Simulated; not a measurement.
# ZrO2: La on a Zr site, part 2 of 4

What does La on a Zr site do to the electrons of ZrO2 (Pca2_1 host)? The defect is relaxed in a supercell and its densities are compared with the perfect crystal's.

DFT PBE, scalar-relativistic, plane waves, PAW. The steps go on from the part before.

### 3 Relaxing the defect cell


input.yaml: that of step 2 with these lines changed.

```diff
@@ -6,3 +6,3 @@
   atoms:
-    - { symbol: Zr, position: [0.7415, 0.36, 0.3515] }
+    - { symbol: La, position: [0.7539600224, 0.3700076454, 0.3611349638], spin: 0.5 }
     - { symbol: Zr, position: [0.2415, 0.86, 0.3515] }
@@ -22,3 +22,3 @@
     - { symbol: Zr, position: [0.9915, 0.89, 0.6315] }
-    - { symbol: O, position: [0.913, 0.2665, 0.2855] }
+    - { symbol: O, position: [0.9071653981, 0.258401383, 0.280067642], spin: 0.5 }
     - { symbol: O, position: [0.413, 0.7665, 0.2855] }
@@ -33,4 +33,4 @@
     - { symbol: O, position: [0.481, 0.0165, 0.6035] }
-    - { symbol: O, position: [0.981, 0.5165, 0.6035] }
-    - { symbol: O, position: [0.663, 0.1275, 0.3965] }
+    - { symbol: O, position: [0.9822516513, 0.5140458747, 0.6031736513], spin: 0.5 }
+    - { symbol: O, position: [0.6614142809, 0.1299187884, 0.3995402076], spin: 0.5 }
     - { symbol: O, position: [0.163, 0.6275, 0.3965] }
@@ -38,3 +38,3 @@
     - { symbol: O, position: [0.663, 0.6275, 0.8965] }
-    - { symbol: O, position: [0.7315, 0.3855, 0.117] }
+    - { symbol: O, position: [0.7279052923, 0.386554659, 0.1186639588], spin: 0.5 }
     - { symbol: O, position: [0.2315, 0.8855, 0.117] }
@@ -42,3 +42,3 @@
     - { symbol: O, position: [0.7315, 0.8855, 0.617] }
-    - { symbol: O, position: [0.5185, 0.3645, 0.383] }
+    - { symbol: O, position: [0.5203070583, 0.3625841759, 0.3816824926], spin: 0.5 }
     - { symbol: O, position: [0.0185, 0.8645, 0.383] }
@@ -47,6 +47,6 @@
     - { symbol: O, position: [0.2685, 0.1355, 0.404] }
-    - { symbol: O, position: [0.7685, 0.6355, 0.404] }
+    - { symbol: O, position: [0.7716740252, 0.6409771235, 0.400353822] }
     - { symbol: O, position: [0.7685, 0.1355, 0.904] }
     - { symbol: O, position: [0.2685, 0.6355, 0.904] }
-    - { symbol: O, position: [0.4815, 0.1145, 0.096] }
+    - { symbol: O, position: [0.4731435582, 0.109668859, 0.0907298474] }
     - { symbol: O, position: [0.9815, 0.6145, 0.096] }
@@ -54,2 +54,4 @@
     - { symbol: O, position: [0.4815, 0.6145, 0.596] }
+magnetization:
+  spin_polarized: true
 basis:
@@ -67,5 +69,10 @@
   stress: false
-  eigenvalues: true
+  eigenvalues: false
   bader: false
-  write_density: true
+  write_density: false
   volumetric_format: npy
+  populations: true
+relax:
+  adjacent_minimum: "off"
+  max_steps: 30
+  f_tol: 0.05
```

The run is started by

```sh
> dft run input.yaml --threads 4 --pin off --max-ram 10240MiB --backend cpu --events-out ev --progress --plain --runs-dir out
```

The program printed:

```text
settings of this run that can trade accuracy for cost: output.eigenvalues: false. Do not mix this run's numbers with those of runs without the same settings; the input reference describes each key
Warning: RAYON_NUM_THREADS=4 ignored (pool sized by the plan → 4); use --threads N
La: projections on atomic orbitals take those of the free atom [Kr 4d10] 4f0 5s2 5p6 5d1 6s2, of charge +0.00 (hamiltonian.pseudopotentials.projection_atoms); the dataset's partial waves leave at most 1.9e-5 of an orbital's norm unspanned inside its sphere
Engine: dft, aarch64-unknown-linux-gnu
Pseudopotentials: kind: paw
Pseudopotential: La, paw, valence charge 11, recommended cutoff 420 eV (normal), La.paw
Pseudopotential: Zr, paw, valence charge 12, recommended cutoff 420 eV (normal), Zr.paw
Pseudopotential: O, paw, valence charge 6, recommended cutoff 420 eV (normal), O.paw
Functional definition: PBE
  parameter kappa = 0.804
  parameter beta = 0.06672455060314922
  exchange = pbe_x(kappa = kappa, mu = beta*pi^2/3)
  correlation = pbe_c(beta = beta)
Crystal: 48 atoms, lattice volume = 541.364 Å³
Basis set: ecut = 420 eV, 10541 PW (Γ), exchange–correlation on 120×120×120 points (8 copies of the dense FFT grid, shifted against one another)
Bands: 241, of which v1, the nominal top of the filled ones, is band 192 counted from 1 (191 counted from 0)
Symmetry: 1 space group operations
Space group: P1 (ITA 1), of the structure as read, at distance tolerance 8.2e-5 Å
Magnetic group: BNS 1.1 (UNI 1), of the structure as read, at distance tolerance 8.2e-5 Å
k-points: 8
Non-local potential: La, projectors of the file, l = 0: 3, l = 1: 2, l = 2: 2, l = 3: 3
Non-local potential: Zr, projectors of the file, l = 0: 3, l = 1: 2, l = 2: 2, l = 3: 2
Non-local potential: O, projectors of the file, l = 0: 2, l = 1: 2, l = 2: 1
PAW form: soft (Blöchl's): semilocal exchange-correlation on the pseudo side does not see the compensation charge
PAW one-centre angular grid: La, 590 points (default); XC on 64 Gauss nodes
PAW one-centre angular grid: Zr, 590 points (default); XC on 64 Gauss nodes
PAW one-centre angular grid: O, 110 points (default); XC on 64 Gauss nodes
Initial density: superposition of atomic densities (chi_scale 0.1, normalization cell, long waves kept (reshape's long-wave potential 0.02 eV rms))
Starting moments: Σ|m| = 3 μB on 6 of 48 sites
Initial wavefunctions: pseudopotential atomic-orbital guess
Functional: x = pbe(κ = 0.804, μ = 0.2195149727645171), c = pbe(β = 0.06672455060314922)
SCF iter   1: F=—  HF=-87234.340060 eV  |F-HF|=—  |Δ(HF+E_count)|=         —  Δρ=3.32e-2 (↑3.26e-2 ↓3.32e-2)  dr2=2.92e1  dr2_m=3.77e-1  M=1.000 μB ∫|m|=1.298 μB  β_m=0.30  ethr=3.10e-3  ⟨swp⟩=4.6  Hψ=14389  notcnv=0  defer=153
Mixer restart at iter 1: flushing history
preconditioner: auto → Kerker (q_TF=auto, 2.575 Å⁻¹)  [metal: Δε(μ)=0.009 eV  Ē_g=16.297 eV  σ=0.050 eV  W_gap=0.10  n_scr=148 (ndim 8)  ℏωp=29.9 eV  f_vac=0.000  D(μ)=13.07/eV (n_scr^D=78)]
spin=Collinear: Kerker preconditioning applied to the charge; magnetization (m = ρ↑ − ρ↓) channel mixes plain (no charge-response kernel on spin).
SCF iter   2: F=—  HF=-87235.058627 eV  |F-HF|=—  |Δ(HF+E_count)|=   7.19e-1  Δρ=2.35e-2 (↑2.15e-2 ↓2.35e-2)  dr2=1.18e1  dr2_m=2.33e-1  M=1.000 μB ∫|m|=1.227 μB  β_m=0.49  ethr=3.10e-3  ⟨swp⟩=2.0  Hψ=6768  notcnv=0  defer=672
SCF iter   3: F=—  HF=-87242.618322 eV  |F-HF|=—  |Δ(HF+E_count)|=    7.56e0  Δρ=1.26e-2 (↑1.05e-2 ↓1.26e-2)  dr2=4.56e0  dr2_m=6.95e-2  M=0.993 μB ∫|m|=1.137 μB  β_m=0.65  ethr=3.07e-3  ⟨swp⟩=2.6  Hψ=5813  notcnv=0  defer=672
SCF iter   4: F=—  HF=-87243.150388 eV  |F-HF|=—  |Δ(HF+E_count)|=   5.32e-1  Δρ=5.32e-3 (↑5.32e-3 ↓4.93e-3)  dr2=1.40e0  dr2_m=1.07e-2  M=0.871 μB ∫|m|=0.992 μB  β_m=0.78  ethr=1.19e-3  ⟨swp⟩=2.0  Hψ=6360  notcnv=0  defer=672
SCF iter   5: F=—  HF=-87243.177389 eV  |F-HF|=—  |Δ(HF+E_count)|=   2.70e-2  Δρ=3.44e-3 (↑2.77e-3 ↓3.44e-3)  dr2=3.54e-1  dr2_m=5.14e-3  M=0.972 μB ∫|m|=1.052 μB  β_m=0.78  ethr=3.66e-4  ⟨swp⟩=2.8  Hψ=6046  notcnv=0  defer=678
SCF iter   6: F=—  HF=-87243.268618 eV  |F-HF|=—  |Δ(HF+E_count)|=   9.12e-2  Δρ=2.00e-3 (↑1.50e-3 ↓2.00e-3)  dr2=6.55e-2  dr2_m=5.73e-3  M=0.997 μB ∫|m|=1.081 μB  β_m=0.86  ethr=9.24e-5  ⟨swp⟩=2.0  Hψ=6132  notcnv=0  defer=678
preconditioner: auto → Resta (q_TF=auto, 2.575 Å⁻¹)  ε∞=4.2  [insulator: Δε(μ)=0.054 eV  Ē_g=16.672 eV  σ=0.050 eV  W_gap=0.54  n_scr=148 (ndim 8)  ℏωp=30.0 eV  f_vac=0.000  D(μ)=3.82/eV (n_scr^D=12)  ε∞_Penn≈4.2]
spin=Collinear: Resta preconditioning applied to the charge; magnetization (m = ρ↑ − ρ↓) channel mixes plain (no charge-response kernel on spin).
SCF iter   7: F=—  HF=-87243.267065 eV  |F-HF|=—  |Δ(HF+E_count)|=         —  Δρ=1.25e-3 (↑1.08e-3 ↓1.25e-3)  dr2=2.31e-2  dr2_m=4.16e-4  M=1.000 μB ∫|m|=1.086 μB  β_m=0.86  ethr=1.71e-5  ⟨swp⟩=2.0  Hψ=6392  notcnv=0  defer=678
Mixer restart at iter 7: flushing history
SCF iter   8: F=—  HF=-87243.270488 eV  |F-HF|=—  |Δ(HF+E_count)|=   3.42e-3  Δρ=1.34e-3 (↑1.26e-3 ↓1.34e-3)  dr2=3.13e-2  dr2_m=1.66e-4  M=1.000 μB ∫|m|=1.085 μB  β_m=0.86  ethr=6.03e-6  ⟨swp⟩=2.0  Hψ=6217  notcnv=0  defer=678
SCF iter   9: F=—  HF=-87243.264373 eV  |F-HF|=—  |Δ(HF+E_count)|=   6.11e-3  Δρ=2.07e-4 (↑2.07e-4 ↓1.82e-4)  dr2=6.29e-4  dr2_m=3.07e-5  M=1.000 μB ∫|m|=1.085 μB  β_m=0.93  ethr=6.03e-6  ⟨swp⟩=2.0  Hψ=5898  notcnv=0  defer=678
SCF iter  10: F=—  HF=-87243.264464 eV  |F-HF|=—  |Δ(HF+E_count)|=   9.04e-5  Δρ=1.66e-4 (↑1.33e-4 ↓1.66e-4)  dr2=3.83e-4  dr2_m=3.80e-6  M=1.000 μB ∫|m|=1.085 μB  β_m=0.74  ethr=1.64e-7  ⟨swp⟩=2.0  Hψ=6783  notcnv=0  defer=678
SCF iter  11: F=—  HF=-87243.264485 eV  |F-HF|=—  |Δ(HF+E_count)|=   2.07e-5  Δρ=3.65e-5 (↑2.94e-5 ↓3.65e-5)  dr2=1.85e-5  dr2_m=6.06e-7  M=1.000 μB ∫|m|=1.084 μB  β_m=0.70  ethr=1.00e-7  ⟨swp⟩=2.0  Hψ=5975  notcnv=0  defer=678
SCF iter  12: F=-87243.264486 eV  HF=-87243.264486 eV  |F-HF|=6.84e-7  |Δ(HF+E_count)|=   1.73e-6  Δρ=1.41e-5 (↑1.18e-5 ↓1.41e-5)  dr2=3.27e-6  dr2_m=5.51e-8  M=1.000 μB ∫|m|=1.084 μB  ethr=4.83e-9  ⟨swp⟩=2.0  Hψ=10586  notcnv=0
SCF 1 converged in 12 iterations: F = -87243.264486 eV  dr2 = 3.27e-6
relax step   1: F+E_penalty+E_count = -87243.26448556 eV  Δ(F+E_penalty+E_count) = +0.000e0 eV  max|allowed force component| = 4.991e0 eV/Å  Δτ_max = 0.0000 Å  (12 SCF iters, dr2 threshold 6.25e-5 eV, accepted)
[... 24 lines left out ...]
relax step   2: F+E_penalty+E_count = -87245.37473927 eV  Δ(F+E_penalty+E_count) = -2.110e0 eV  max|allowed force component| = 8.064e-1 eV/Å  Δτ_max = 0.1950 Å  (13 SCF iters, dr2 threshold 1.00e-4 eV, accepted)
[... 42 lines left out ...]
relax step   4: F+E_penalty+E_count = -87245.74136288 eV  Δ(F+E_penalty+E_count) = -1.451e-1 eV  max|allowed force component| = 2.544e-1 eV/Å  Δτ_max = 0.0676 Å  (13 SCF iters, dr2 threshold 3.87e-5 eV, accepted)
[... 33 lines left out ...]
relax step   6: F+E_penalty+E_count = -87245.75599447 eV  Δ(F+E_penalty+E_count) = -1.388e-3 eV  max|allowed force component| = 4.380e-2 eV/Å  Δτ_max = 0.0127 Å  (12 SCF iters, accepted)
SCF converged after 12 iterations
Magnetization: 0.7036 μB (191.8518 up, 191.1482 down)
Absolute magnetization: 0.7922 μB (∫|ρ↑−ρ↓|, with the PAW one-centre terms)
Spin contamination: 0.0236 ħ² per cell (⟨S²⟩ above its minimum at these occupations)
Per-site moments (μB) at R_I (Å): [(0.020486432089025054, 0.9118021586053536), (-7.838799975752249e-5, 0.8401382651166267), (-0.0012104216507453848, 0.838081054397372), (-0.000407498997569692, 0.8371095198448405), (-0.0008606220477337132, 0.841429025189527), (-0.000617679318053887, 0.8434155336714905), (-0.00014889863303906535, 0.8286806069908085), (-0.001950007961007482, 0.8399388051276652), (-0.0002382079278323399, 0.8212682573658308), (-0.0003593883762696536, 0.8290068259289808), (-0.0005668197639078079, 0.8437752728706343), (-0.002364955287789404, 0.8450503324228161), (-0.0006745577329102773, 0.8336340579602697), (0.0003559442596712992, 0.8412997875892511), (-4.239724858164132e-5, 0.8476192915782546), (-0.0003861662125316421, 0.8444066512051612), (0.026827937719290935, 0.8212682573658308), (0.01885808625197278, 0.8290068259289808), (0.005177296751259225, 0.8437752728706343), (0.017517908383812238, 0.8450503324228161), (0.027169544060387865, 0.8336340579602697), (0.015588298871609167, 0.8412997875892511), (0.009615021032146655, 0.8476192915782546), (0.028190474569522554, 0.8444066512051612), (0.017598089644109544, 0.8371095198448405), (0.03228729557154587, 0.838081054397372), (0.0036538390847610665, 0.8401382651166267), (0.17756910521348143, 0.8590713645153333), (0.017392686315841562, 0.8286806069908085), (0.019826253519511096, 0.8399388051276652), (0.005325418188786287, 0.841429025189527), (0.007424973179844854, 0.8434155336714905), (0.009174995987549376, 0.8718499639718552), (0.006493385650091208, 0.8813332988082079), (0.004663618613422967, 0.8879028298638638), (0.0022592296084278647, 0.8661584011939499), (0.02230145518618764, 0.8714801370709052), (0.003215460178675182, 0.8754512829873015), (0.005784624763053257, 0.8858070685812363), (0.003935808414766499, 0.8725935712698454), (0.004328724933229412, 0.8802915182707474), (0.006225261403612873, 0.8646528885072904), (0.0030850743014298886, 0.8775786527943257), (0.09802407920624896, 0.8599240486748726), (0.04638613197196454, 0.8734288647659835), (0.004286988470533, 0.8676754672089826), (0.0014819417862161682, 0.8781915179752507), (0.0021357783523781385, 0.8779533697360833)]
Free energy (F): -87245.755994 eV
Harris-Foulkes:  -87245.755994 eV  (|F-HF|=6.94e-9)
Internal energy: -87245.743264 eV  (E = F + TS)
E sigma→0 (E₀):  -87245.749629 eV
Entropy (-TS):   -0.012731 eV (-0.265 meV/atom)
Fermi energy:    11.304353 eV
--- Per-component energies (eV) ---
  E_band       = -1017.130358
  E_kinetic    = 10890.510709
  E_local      = -18606.623226  (includes V_loc(G=0)·N_el)
  E_nonlocal   = 2767.248250
  E_hartree    = 6205.085992
  E_xc         = -4973.968456
  E_vxc        = -6088.330593  (∫ρ·V_xc dr)
  E_paw        = -54770.346153  (= ΣΔE_a)
  E_vpaw       = -2390.186586  (= ΣTr[D̂ρ^β])
  E_aug_tail   = 0.079505  (compensation charges beyond the density's cutoff)
  E_ewald      = -28757.729885
  E_smearing   = -0.012731  (= −TS)
  E_closure    = -0.000000  (closes the sum)
  Σ components = -87245.755994   (vs F -87245.755994, Δ=0.00e0)
--- Forces (eV/Å), atoms counted from 1 ---
  atom   1  La    -0.02407820    -0.03287895    -0.01289539
  atom   2  Zr     0.01428012    -0.00220656    -0.00014466
  atom   3  Zr    -0.02171819     0.01461101    -0.02040743
  atom   4  Zr     0.01005178     0.00866287     0.01133098
  atom   5  Zr     0.01802561    -0.01749940     0.00239115
  atom   6  Zr     0.00125753     0.00285765     0.01138321
  atom   7  Zr    -0.00295644     0.00153511    -0.00198910
  atom   8  Zr    -0.01773221    -0.00326887     0.04352440
  atom   9  Zr     0.00366618    -0.01325055     0.00463207
  atom  10  Zr    -0.00183162     0.00396594    -0.01528399
  atom  11  Zr    -0.00497455    -0.00654335    -0.00599201
  atom  12  Zr     0.04380288    -0.00194917    -0.01698115
  atom  13  Zr    -0.01718064     0.02421466    -0.00092995
  atom  14  Zr     0.02739540     0.02409955     0.01767495
  atom  15  Zr     0.00119431    -0.00249985    -0.00539685
  atom  16  Zr    -0.00214568    -0.00122281     0.00924011
  atom  17  O      0.01865412     0.00504118    -0.00020211
  atom  18  O     -0.00693702    -0.01568171     0.00562804
  atom  19  O      0.00356615    -0.00661267    -0.00082257
  atom  20  O     -0.00606053     0.00852658    -0.00524755
  atom  21  O      0.00401450    -0.00015395     0.00015799
  atom  22  O      0.00012682    -0.00896710    -0.01113539
  atom  23  O     -0.00084003    -0.00062044    -0.00337235
  atom  24  O     -0.00778612     0.00379038    -0.00128791
  atom  25  O     -0.00573433     0.00239180    -0.00372067
  atom  26  O      0.00514918    -0.00689963     0.00634152
  atom  27  O      0.00009655     0.00272020    -0.00209761
  atom  28  O     -0.00963866     0.01595668    -0.01479375
  atom  29  O     -0.00831493    -0.01175125     0.00293821
  atom  30  O      0.00422457     0.00589905    -0.00061505
  atom  31  O     -0.00029895    -0.00552171     0.00886769
  atom  32  O     -0.00333969    -0.00496103    -0.00459024
  atom  33  O      0.00326284     0.00244805    -0.00711785
  atom  34  O     -0.01020919     0.00315825    -0.00100414
  atom  35  O      0.01218917    -0.00929927    -0.00173189
  atom  36  O     -0.00027268     0.00638237     0.00064905
  atom  37  O     -0.00868212     0.00780678     0.00747001
  atom  38  O     -0.00247419    -0.00079852     0.00084120
  atom  39  O     -0.00444634    -0.00574879     0.01288573
  atom  40  O      0.00085995    -0.00076932    -0.00791438
  atom  41  O     -0.00084521     0.00340350     0.00558776
  atom  42  O     -0.00254609     0.00436644    -0.00404807
  atom  43  O      0.00277832    -0.00383932    -0.00307115
  atom  44  O     -0.00636337    -0.00026806    -0.00365708
  atom  45  O      0.00263524     0.01416405     0.00230128
  atom  46  O      0.00120018    -0.00165067     0.00363346
  atom  47  O     -0.00027952     0.00086351    -0.00268561
  atom  48  O     -0.00074222    -0.00200401     0.00167872
  max |Σ_I F_I| component: 2.16e-5 eV/Å
--- Relaxed structure (6 steps of the walk, 6 accepted, 0 SCFs on fresh bases) ---
  F+E_penalty+E_count = -87245.75599447 eV   max|allowed force component| = 4.380e-2 eV/Å
  atoms:
    - { symbol: La, position: [0.7523696828070179, 0.37067742218602767, 0.37094500321722074] }
    - { symbol: Zr, position: [0.24574035060500635, 0.8641728969870297, 0.35289389670087534] }
    - { symbol: Zr, position: [0.24204280626947644, 0.3617283362759093, 0.8484574025420326] }
    - { symbol: Zr, position: [0.7449884975315547, 0.8617339856293201, 0.8503749369267963] }
    - { symbol: Zr, position: [0.2574785945327962, 0.14143186555745957, 0.14613295866324186] }
    - { symbol: Zr, position: [0.760870074817505, 0.6438440827309636, 0.14902854130167933] }
    - { symbol: Zr, position: [0.7621075061016821, 0.1425479183914797, 0.655718554452925] }
    - { symbol: Zr, position: [0.2726976348521021, 0.6509133409718662, 0.6553129668036313] }
    - { symbol: Zr, position: [0.015233657142796328, 0.1105376505888961, 0.36848556618979134] }
    - { symbol: Zr, position: [0.5059501953481746, 0.612596273480573, 0.36682104102965835] }
    - { symbol: Zr, position: [0.5125760252156504, 0.11445815072816497, 0.8710073194992418] }
    - { symbol: Zr, position: [0.016423043663723755, 0.617473002037884, 0.8777469178358729] }
    - { symbol: Zr, position: [0.9917377647864227, 0.39467301198568217, 0.13026572045136225] }
    - { symbol: Zr, position: [0.49367500028633793, 0.8920333556653541, 0.13279047517567116] }
    - { symbol: Zr, position: [0.4916263438222607, 0.39354509818843153, 0.631039871237483] }
    - { symbol: Zr, position: [0.9933871133453231, 0.8969692315156452, 0.6306238109483355] }
    - { symbol: O, position: [0.920299548079373, 0.2532848443668593, 0.27155661104721285] }
    - { symbol: O, position: [0.39190314824813055, 0.7463287459292993, 0.2694458737822798] }
    - { symbol: O, position: [0.4007857628768489, 0.25371977018176395, 0.772951486253489] }
    - { symbol: O, position: [0.9050073281405016, 0.7521134596018935, 0.7694076092775693] }
    - { symbol: O, position: [0.22468559347136613, 0.3770444688223773, 0.21077933239793928] }
    - { symbol: O, position: [0.7326353678986209, 0.8810983323326069, 0.21681769927709044] }
    - { symbol: O, position: [0.7315933696622458, 0.3810736206393328, 0.7093278120012142] }
    - { symbol: O, position: [0.2284916849576739, 0.8783488868188091, 0.7214723039203582] }
    - { symbol: O, position: [0.9821070645122344, 0.0009360485711470412, 0.09823432833435897] }
    - { symbol: O, position: [0.4787905326037995, 0.5068274959566909, 0.0978408862447771] }
    - { symbol: O, position: [0.47904766060417686, 0.004774859587221292, 0.6054417851692505] }
    - { symbol: O, position: [1.0164887929089386, 0.514425353338723, 0.6343050433002098] }
    - { symbol: O, position: [0.6335867974970403, 0.09836752218859454, 0.39760215711741675] }
    - { symbol: O, position: [0.15250494361140415, 0.6266160984458292, 0.4012832883433555] }
    - { symbol: O, position: [0.15212940480206394, 0.12854811670871763, 0.8956992262444996] }
    - { symbol: O, position: [0.6588780910938019, 0.6277618790267202, 0.8963641002999848] }
    - { symbol: O, position: [0.7257186900295325, 0.3817563734671967, 0.09334722061150683] }
    - { symbol: O, position: [0.22956063394820042, 0.8829512110137032, 0.11141154522108826] }
    - { symbol: O, position: [0.2367433475255039, 0.38602496284819343, 0.6133320278012454] }
    - { symbol: O, position: [0.7311198759433402, 0.8861532027473604, 0.6156883851040686] }
    - { symbol: O, position: [0.5005305028907797, 0.3715220501559522, 0.38558775186038696] }
    - { symbol: O, position: [0.023873731277418514, 0.8691798059413878, 0.38936884350529044] }
    - { symbol: O, position: [0.02152152742201563, 0.3728558261204051, 0.8897320856449018] }
    - { symbol: O, position: [0.5264709726931167, 0.8731247032233089, 0.8909344370497567] }
    - { symbol: O, position: [0.27230132181456007, 0.13056974448075362, 0.40213299065879893] }
    - { symbol: O, position: [0.7645941168213617, 0.6522676640120914, 0.3993760035156409] }
    - { symbol: O, position: [0.7739306412132018, 0.13331857583508588, 0.9034801814821746] }
    - { symbol: O, position: [0.2818716445467241, 0.6347267963199802, 0.9115202313401269] }
    - { symbol: O, position: [0.47038596009550465, 0.11016514951355802, 0.08996193909218095] }
    - { symbol: O, position: [0.9833297366075608, 0.6236644494424228, 0.10195355613073384] }
    - { symbol: O, position: [0.9784238098498457, 0.12134576101670294, 0.5946692790901543] }
    - { symbol: O, position: [0.48310539192528035, 0.6234271073246225, 0.599675581405117] }
--- Löwdin populations: 48 sites ---
  site symbol       q [e]    m [muB]
     0     La     10.3016     0.0224
     1     Zr     10.5576    -0.0009
     2     Zr     10.5600    -0.0050
     3     Zr     10.5607    -0.0019
     4     Zr     10.5573    -0.0034
     5     Zr     10.5567    -0.0026
     6     Zr     10.5759    -0.0012
     7     Zr     10.5825    -0.0087
     8     Zr     10.5788    -0.0017
     9     Zr     10.5590    -0.0013
    10     Zr     10.5681    -0.0026
    11     Zr     10.5606    -0.0092
    12     Zr     10.5690    -0.0031
    13     Zr     10.5789    -0.0041
    14     Zr     10.5598    -0.0012
    15     Zr     10.5698    -0.0019
    16      O      6.5954     0.0309
    17      O      6.6519     0.0218
    18      O      6.6693     0.0058
    19      O      6.6744     0.0201
    20      O      6.6491     0.0320
    21      O      6.6621     0.0183
    22      O      6.6730     0.0111
    23      O      6.6609     0.0326
    24      O      6.6525     0.0203
    25      O      6.6541     0.0374
    26      O      6.6647     0.0040
    27      O      6.5239     0.1937
    28      O      6.6029     0.0197
    29      O      6.6628     0.0228
    30      O      6.6626     0.0059
    31      O      6.6660     0.0086
    32      O      6.6326     0.0103
    33      O      6.6602     0.0071
    34      O      6.6655     0.0051
    35      O      6.6593     0.0025
    36      O      6.5815     0.0245
    37      O      6.6646     0.0035
    38      O      6.6655     0.0061
    39      O      6.6607     0.0047
    40      O      6.6623     0.0050
    41      O      6.6052     0.0068
    42      O      6.6598     0.0034
    43      O      6.6282     0.1072
    44      O      6.6067     0.0523
    45      O      6.6614     0.0046
    46      O      6.6682     0.0016
    47      O      6.6618     0.0023
  spilling = 0.004007 (of n_electrons = 383.000000)
settings of this run that can trade accuracy for cost: output.eigenvalues: false. Do not mix this run's numbers with those of runs without the same settings; the input reference describes each key
```

Run time: 14 min. Hardware: 4 threads of Arm Neoverse N1, shared host; peak memory 3.8 GiB.

| step | energy from step 1 (eV) | largest force component (eV/Å) |
| --- | --- | --- |
| 1 | 0.000 | 4.991 |
| 2 | -2.110 | 0.806 |
| 3 | -2.332 | 0.787 |
| 4 | -2.477 | 0.254 |
| 5 | -2.490 | 0.058 |
| 6 | -2.492 | 0.044 |

(Continued in part 3 of 4.)
